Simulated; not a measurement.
# SiOs: biaxial against axial strain

This session takes SiOs and sets out to map the energy over biaxial and axial strain.

Computed with an electronic-structure code (DFT LDA, scalar-relativistic, plane waves, PAW, unless a step's input says otherwise).

## 1. The starting structure

Symmetry: Pm-3m, No. 221, cubic system. Conventional cell: a = 2.938 Å, b = 2.938 Å, c = 2.938 Å, α = 90.00°, β = 90.00°, γ = 90.00°. Si (site symmetry m-3m) has 8 Os at 2.54 Å as nearest neighbours. Os (site symmetry m-3m) is surrounded by 8 Si at 2.54 Å.

Coordinates:

```
CELL_PARAMETERS angstrom
2.93779 0.00000 0.00000
0.00000 2.93779 0.00000
0.00000 0.00000 2.93779
ATOMIC_POSITIONS crystal
Si 0.50000 0.50000 0.50000
Os 0.00000 0.00000 0.00000
```

It goes back to an entry of the Materials Project, which need not be the stable form.

The cell is taken as given, not relaxed at this level.

## 2. The reference cell

Reference values: F = -11727.9333 eV; pressure -5.71 GPa; largest force 0.000 eV/Å; gap on the mesh none (metal). It was computed beforehand with the settings of the runs below.

## 3. Setting up biaxial against axial strain

The cell is strained by p along both x and y and by q along z, with fractional coordinates fixed.

## 4. p = -0.050, q = -0.050

File input.yaml:

```yaml
crystal:
  lattice:
    - [2.79089955, 0.0, 0.0]
    - [0.0, 2.79089955, 0.0]
    - [0.0, 0.0, 2.79089955]
  atoms:
    - { symbol: Si, position: [0.5, 0.5, 0.5] }
    - { symbol: Os, position: [0.0, 0.0, 0.0] }
basis:
  ecutwfc: 420
kpoints:
  mp_grid: { grid: [16, 16, 16] }
hamiltonian:
  xc: lda
scf:
  occupations: { method: gaussian, width: 0.15 }
output:
  forces: true
  stress: true
  eigenvalues: true
```

Started as:

```sh
> dft run input.yaml --threads 1 --pin off --max-ram 1228MiB --backend cpu --events-out ev --progress --plain --runs-dir out
```

What it wrote:

```text
Warning: RAYON_NUM_THREADS=1 ignored (pool sized by the plan → 1); use --threads N
Engine: dft, x86_64-unknown-linux-gnu
Pseudopotentials: kind: paw
Pseudopotential: Si, paw, valence charge 4, recommended cutoff 420 eV (normal), Si.paw
Pseudopotential: Os, paw, valence charge 16, recommended cutoff 420 eV (normal), Os.paw
Functional definition: SPW92
  exchange = slater_x
  correlation = pw_c
Crystal: 2 atoms, lattice volume = 21.739 Å³
Basis set: ecut = 420 eV, 437 PW (Γ)
Bands: 14, of which v1, the nominal top of the filled ones, is band 10 counted from 1 (9 counted from 0)
Symmetry: 48 space group operations
Space group: Pm-3m (ITA 221), of the structure as read, at distance tolerance 2.8e-5 Å
k-points: 165 of 4096
Non-local potential: Si, projectors of the file, l = 0: 2, l = 1: 2, l = 2: 2
Non-local potential: Os, projectors of the file, l = 0: 3, l = 1: 2, l = 2: 2, l = 3: 1
PAW form: soft (Blöchl's): semilocal exchange-correlation on the pseudo side does not see the compensation charge
PAW frozen core: Si, regenerated for the run's functional, and the local potential with it (the file was generated under x = pbe(κ = 0.804, μ = 0.2195149727645171), c = pbe(β = 0.06672455060314922))
PAW frozen core: Os, regenerated for the run's functional, and the local potential with it (the file was generated under x = pbe(κ = 0.804, μ = 0.2195149727645171), c = pbe(β = 0.06672455060314922))
PAW one-centre angular grid: Si, 110 points (default); XC on 64 Gauss nodes
PAW one-centre angular grid: Os, 590 points (default); XC on 64 Gauss nodes
Initial density: superposition of atomic densities (neutral atoms: chi_scale 0, normalization atom), corrected by the library's trained network
Initial wavefunctions: pseudopotential atomic-orbital guess
Functional: x = slater, c = lda
SCF iter   1: F=—  HF=-11727.434119 eV  |F-HF|=—  |Δ(HF+E_count)|=         —  Δρ=7.82e-3  dr2=1.14e-2  ethr=1.77e-3  ⟨swp⟩=5.0  Hψ=12286  notcnv=0
preconditioner: auto → none  [metal: Δε(μ)=0.125 eV  Ē_g=10.884 eV  σ=0.150 eV  W_gap=0.39  n_scr=6 (ndim 8)  ℏωp=27.6 eV  f_vac=0.000  D(μ)=0.21/eV (n_scr^D=0)  sad-step TF]
SCF iter   2: F=—  HF=-11727.432311 eV  |F-HF|=—  |Δ(HF+E_count)|=   1.81e-3  Δρ=4.97e-3  dr2=5.48e-3  ethr=5.70e-5  ⟨swp⟩=1.0  Hψ=3630  notcnv=0
SCF iter   3: F=—  HF=-11727.430662 eV  |F-HF|=—  |Δ(HF+E_count)|=   1.65e-3  Δρ=5.19e-4  dr2=1.97e-5  ethr=2.74e-5  ⟨swp⟩=2.1  Hψ=3163  notcnv=0
SCF iter   4: F=—  HF=-11727.430659 eV  |F-HF|=—  |Δ(HF+E_count)|=   3.52e-6  Δρ=8.25e-5  dr2=1.40e-6  ethr=9.87e-8  ⟨swp⟩=2.1  Hψ=3568  notcnv=0
iter 5 did not close the SCF: its close was put off for the readings that it lacked (scf_convergence_deferred on its scf_iter line)
SCF iter   5: F=-11727.430659 eV  HF=-11727.430659 eV  |F-HF|=2.16e-9  |Δ(HF+E_count)|=   3.11e-7  Δρ=9.87e-6  dr2=1.34e-8  ethr=6.98e-9  ⟨swp⟩=2.9  Hψ=3929  notcnv=0
SCF iter   6: F=-11727.430659 eV  HF=-11727.430659 eV  |F-HF|=1.46e-11  |Δ(HF+E_count)|=   3.79e-9  Δρ=7.51e-7  dr2=4.86e-11  ethr=6.71e-11  ⟨swp⟩=2.1  Hψ=7244  notcnv=0
SCF 1 converged in 6 iterations: F = -11727.430659 eV  dr2 = 4.86e-11
SCF converged after 6 iterations
Free energy (F): -11727.430659 eV
Harris-Foulkes:  -11727.430659 eV  (|F-HF|=1.46e-11)
Internal energy: -11727.428499 eV  (E = F + TS)
E sigma→0 (E₀):  -11727.429579 eV
Entropy (-TS):   -0.002160 eV (-1.080 meV/atom)
Fermi energy:    24.719613 eV
--- Per-component energies (eV) ---
  E_band       = -27.237476
  E_kinetic    = 625.650818
  E_local      = -1010.579871  (includes V_loc(G=0)·N_el)
  E_nonlocal   = 33.069910
  E_hartree    = 444.132055
  E_xc         = -328.457279
  E_vxc        = -342.133066  (∫ρ·V_xc dr)
  E_paw        = -9235.976635  (= ΣΔE_a)
  E_vpaw       = -221.509473  (= ΣTr[D̂ρ^β])
  E_aug_tail   = -0.000064  (compensation charges beyond the density's cutoff)
  E_ewald      = -2255.714498
  E_core_change = 0.447065  (= ΣΔE_core)
  E_smearing   = -0.002160  (= −TS)
  E_closure    = 0.000000  (closes the sum)
  Σ components = -11727.430659   (vs F -11727.430659, Δ=0.00e0)
--- Forces (eV/Å), atoms counted from 1 ---
  atom   1  Si     0.00000000     0.00000000     0.00000000
  atom   2  Os    -0.00000000     0.00000000    -0.00000000
  max |Σ_I F_I| component: 3.29e-31 eV/Å
--- Stress (GPa, compression-positive) ---
       58.984875       0.000000       0.000000
        0.000000      58.984875      -0.000000
        0.000000      -0.000000      58.984875
  P = ⅓ Tr σ = 58.9849 GPa (589.849 kbar)
--- Band table (eV; the first three rows and the last of 165) ---
  k-point 0: bands = ["-61.8615", "-21.2366", "-21.2366", "-21.2366", "8.8693", "17.5107", "17.5107", "23.8539", "23.8539", "23.8539", "26.9834", "26.9834", "26.9834", "35.0342"]
  k-point 1: bands = ["-61.8605", "-21.2562", "-21.2350", "-21.2350", "8.9661", "17.5434", "17.5518", "23.5518", "23.5518", "23.8748", "26.6887", "27.3333", "27.3333", "34.6515"]
  k-point 2: bands = ["-61.8579", "-21.3116", "-21.2302", "-21.2302", "9.2518", "17.6056", "17.6722", "22.8988", "22.8988", "23.9348", "26.0241", "28.1320", "28.1320", "33.7177"]
  k-point 164: bands = ["-61.7895", "-21.6044", "-21.6044", "-21.6044", "15.4644", "15.4644", "15.4644", "21.2574", "26.6207", "26.6207", "26.9395", "26.9395", "26.9395", "33.7884"]
```

It took 4.4 s on 1 thread of an x86-64 CPU, shared host; peak memory 0.46 GiB.

## 5. Point p = -0.050, q = 0.000

Changes to input.yaml since step 4:

```diff
@@ -4,3 +4,3 @@
     - [0.0, 2.79089955, 0.0]
-    - [0.0, 0.0, 2.79089955]
+    - [0.0, 0.0, 2.937789]
   atoms:
```

Started as:

```sh
> dft run input.yaml --threads 1 --pin off --max-ram 1228MiB --backend cpu --events-out ev --progress --plain --runs-dir out
```

What it wrote:

```text
Warning: RAYON_NUM_THREADS=1 ignored (pool sized by the plan → 1); use --threads N
[... 7 set-up lines as earlier in the session ...]
Crystal: 2 atoms, lattice volume = 22.883 Å³
Basis set: ecut = 420 eV, 461 PW (Γ)
Bands: 14, of which v1, the nominal top of the filled ones, is band 10 counted from 1 (9 counted from 0)
Symmetry: 16 space group operations
Space group: P4/mmm (ITA 123), of the structure as read, at distance tolerance 2.8e-5 Å
k-points: 405 of 4096
[... 10 set-up lines as earlier in the session ...]
SCF iter   1: F=—  HF=-11727.692694 eV  |F-HF|=—  |Δ(HF+E_count)|=         —  Δρ=9.72e-3  dr2=2.28e-2  ethr=1.77e-3  ⟨swp⟩=5.0  Hψ=29814  notcnv=0
preconditioner: auto → none  [metal: Δε(μ)=0.020 eV  Ē_g=10.345 eV  σ=0.150 eV  W_gap=0.07  n_scr=6 (ndim 8)  ℏωp=26.9 eV  f_vac=0.000  D(μ)=0.34/eV (n_scr^D=0)  sad-step TF]
SCF iter   2: F=—  HF=-11727.689315 eV  |F-HF|=—  |Δ(HF+E_count)|=   3.38e-3  Δρ=6.29e-3  dr2=1.12e-2  ethr=1.14e-4  ⟨swp⟩=1.0  Hψ=8910  notcnv=0
SCF iter   3: F=—  HF=-11727.686145 eV  |F-HF|=—  |Δ(HF+E_count)|=   3.17e-3  Δρ=6.47e-4  dr2=2.80e-5  ethr=5.62e-5  ⟨swp⟩=2.2  Hψ=7671  notcnv=0
SCF iter   4: F=—  HF=-11727.686142 eV  |F-HF|=—  |Δ(HF+E_count)|=   2.93e-6  Δρ=1.20e-4  dr2=3.75e-6  ethr=1.40e-7  ⟨swp⟩=2.0  Hψ=8659  notcnv=0
iter 5 did not close the SCF: its close was put off for the readings that it lacked (scf_convergence_deferred on its scf_iter line)
SCF iter   5: F=-11727.686141 eV  HF=-11727.686141 eV  |F-HF|=9.91e-9  |Δ(HF+E_count)|=   1.20e-6  Δρ=1.47e-5  dr2=3.22e-8  ethr=1.88e-8  ⟨swp⟩=2.1  Hψ=8162  notcnv=0
SCF iter   6: F=-11727.686141 eV  HF=-11727.686141 eV  |F-HF|=5.09e-10  |Δ(HF+E_count)|=   5.56e-9  Δρ=2.50e-6  dr2=9.61e-10  ethr=1.61e-10  ⟨swp⟩=2.2  Hψ=20038  notcnv=0
SCF 1 converged in 6 iterations: F = -11727.686141 eV  dr2 = 9.61e-10
SCF converged after 6 iterations
Free energy (F): -11727.686141 eV
Harris-Foulkes:  -11727.686141 eV  (|F-HF|=5.09e-10)
Internal energy: -11727.682645 eV  (E = F + TS)
E sigma→0 (E₀):  -11727.684393 eV
Entropy (-TS):   -0.003496 eV (-1.748 meV/atom)
Fermi energy:    23.255124 eV
--- Per-component energies (eV) ---
  E_band       = -51.051905
  E_kinetic    = 621.108483
  E_local      = -1061.803539  (includes V_loc(G=0)·N_el)
  E_nonlocal   = 31.979815
  E_hartree    = 459.213813
  E_xc         = -326.774141
  E_vxc        = -339.987461  (∫ρ·V_xc dr)
  E_paw        = -9235.348250  (= ΣΔE_a)
  E_vpaw       = -220.775719  (= ΣTr[D̂ρ^β])
  E_aug_tail   = -0.000078  (compensation charges beyond the density's cutoff)
  E_ewald      = -2216.505812
  E_core_change = 0.447065  (= ΣΔE_core)
  E_smearing   = -0.003496  (= −TS)
  E_closure    = 0.000000  (closes the sum)
  Σ components = -11727.686141   (vs F -11727.686141, Δ=0.00e0)
--- Forces (eV/Å), atoms counted from 1 ---
  atom   1  Si    -0.00000000     0.00000000     0.00000000
  atom   2  Os    -0.00000000    -0.00000000     0.00000000
  max |Σ_I F_I| component: 6.90e-31 eV/Å
--- Stress (GPa, compression-positive) ---
       42.072214       0.000000       0.000000
        0.000000      42.072214       0.000000
        0.000000       0.000000      15.608112
  P = ⅓ Tr σ = 33.2508 GPa (332.508 kbar)
--- Band table (eV; the first three rows and the last of 405) ---
  k-point 0: bands = ["-63.1958", "-22.6774", "-22.4977", "-22.4977", "7.9911", "16.5401", "16.6302", "22.3151", "22.3151", "22.9085", "24.4775", "25.9956", "25.9956", "33.0246"]
  k-point 1: bands = ["-63.1954", "-22.6891", "-22.4967", "-22.4967", "8.0776", "16.5407", "16.6633", "22.1002", "22.1002", "22.9234", "24.2559", "26.2727", "26.2727", "32.7009"]
  k-point 2: bands = ["-63.1941", "-22.7222", "-22.4941", "-22.4941", "8.3337", "16.5109", "16.7596", "21.6013", "21.6013", "22.9663", "23.7502", "26.9587", "26.9587", "31.9033"]
  k-point 404: bands = ["-63.1371", "-22.8784", "-22.8784", "-22.8565", "14.5844", "14.5947", "14.5947", "19.7504", "24.6503", "25.1376", "25.3864", "25.6546", "25.6546", "31.4540"]
```

It took 8.6 s on 1 thread of an x86-64 CPU, shared host; peak memory 0.51 GiB.

## 6. At p = -0.050, q = 0.050

Changes to input.yaml since step 5:

```diff
@@ -4,3 +4,3 @@
     - [0.0, 2.79089955, 0.0]
-    - [0.0, 0.0, 2.937789]
+    - [0.0, 0.0, 3.08467845]
   atoms:
```

Started as:

```sh
> dft run input.yaml --threads 1 --pin off --max-ram 1228MiB --backend cpu --events-out ev --progress --plain --runs-dir out
```

What it wrote:

```text
[... 32 lines left out ...]
SCF 1 converged in 6 iterations: F = -11727.693870 eV  dr2 = 2.48e-9
SCF converged after 6 iterations
Free energy (F): -11727.693870 eV
Harris-Foulkes:  -11727.693870 eV  (|F-HF|=1.28e-9)
Internal energy: -11727.688073 eV  (E = F + TS)
E sigma→0 (E₀):  -11727.690971 eV
Entropy (-TS):   -0.005798 eV (-2.899 meV/atom)
Fermi energy:    21.906484 eV
--- Per-component energies (eV) ---
  E_band       = -72.580533
  E_kinetic    = 617.249762
  E_local      = -1113.926668  (includes V_loc(G=0)·N_el)
  E_nonlocal   = 31.138918
  E_hartree    = 475.585102
  E_xc         = -325.243452
  E_vxc        = -338.032022  (∫ρ·V_xc dr)
  E_paw        = -9234.841299  (= ΣΔE_a)
  E_vpaw       = -220.178828  (= ΣTr[D̂ρ^β])
  E_aug_tail   = -0.000079  (compensation charges beyond the density's cutoff)
  E_ewald      = -2178.097420
  E_core_change = 0.447065  (= ΣΔE_core)
  E_smearing   = -0.005798  (= −TS)
  E_closure    = 0.000000  (closes the sum)
  Σ components = -11727.693870   (vs F -11727.693870, Δ=0.00e0)
--- Forces (eV/Å), atoms counted from 1 ---
  atom   1  Si    -0.00000000     0.00000000     0.00000000
  atom   2  Os    -0.00000000     0.00000000     0.00000000
  max |Σ_I F_I| component: 3.65e-30 eV/Å
--- Stress (GPa, compression-positive) ---
       26.796298      -0.000000      -0.000000
       -0.000000      26.796298      -0.000000
       -0.000000      -0.000000     -10.402660
  P = ⅓ Tr σ = 14.3966 GPa (143.966 kbar)
--- Band table (eV; the first three rows and the last of 405) ---
  k-point 0: bands = ["-64.4052", "-23.9284", "-23.6591", "-23.6591", "7.1941", "15.6334", "15.7986", "20.9974", "20.9974", "21.9989", "22.2941", "25.0956", "25.0956", "31.0848"]
  k-point 1: bands = ["-64.4049", "-23.9354", "-23.6586", "-23.6586", "7.2715", "15.6084", "15.8250", "20.8401", "20.8401", "22.0094", "22.1246", "25.3217", "25.3217", "30.9795"]
  k-point 2: bands = ["-64.4043", "-23.9553", "-23.6572", "-23.6572", "7.5012", "15.5057", "15.9014", "20.4567", "20.4567", "21.7382", "22.0396", "25.9110", "25.9110", "30.3052"]
  k-point 404: bands = ["-64.3532", "-24.0446", "-24.0446", "-23.9961", "13.7907", "13.8196", "13.8196", "18.4125", "22.8766", "23.6243", "24.2583", "24.4702", "24.4702", "29.2652"]
```

It took 8.1 s on 1 thread of an x86-64 CPU, shared host; peak memory 0.54 GiB.

(Part 1 of 2 ends here.)
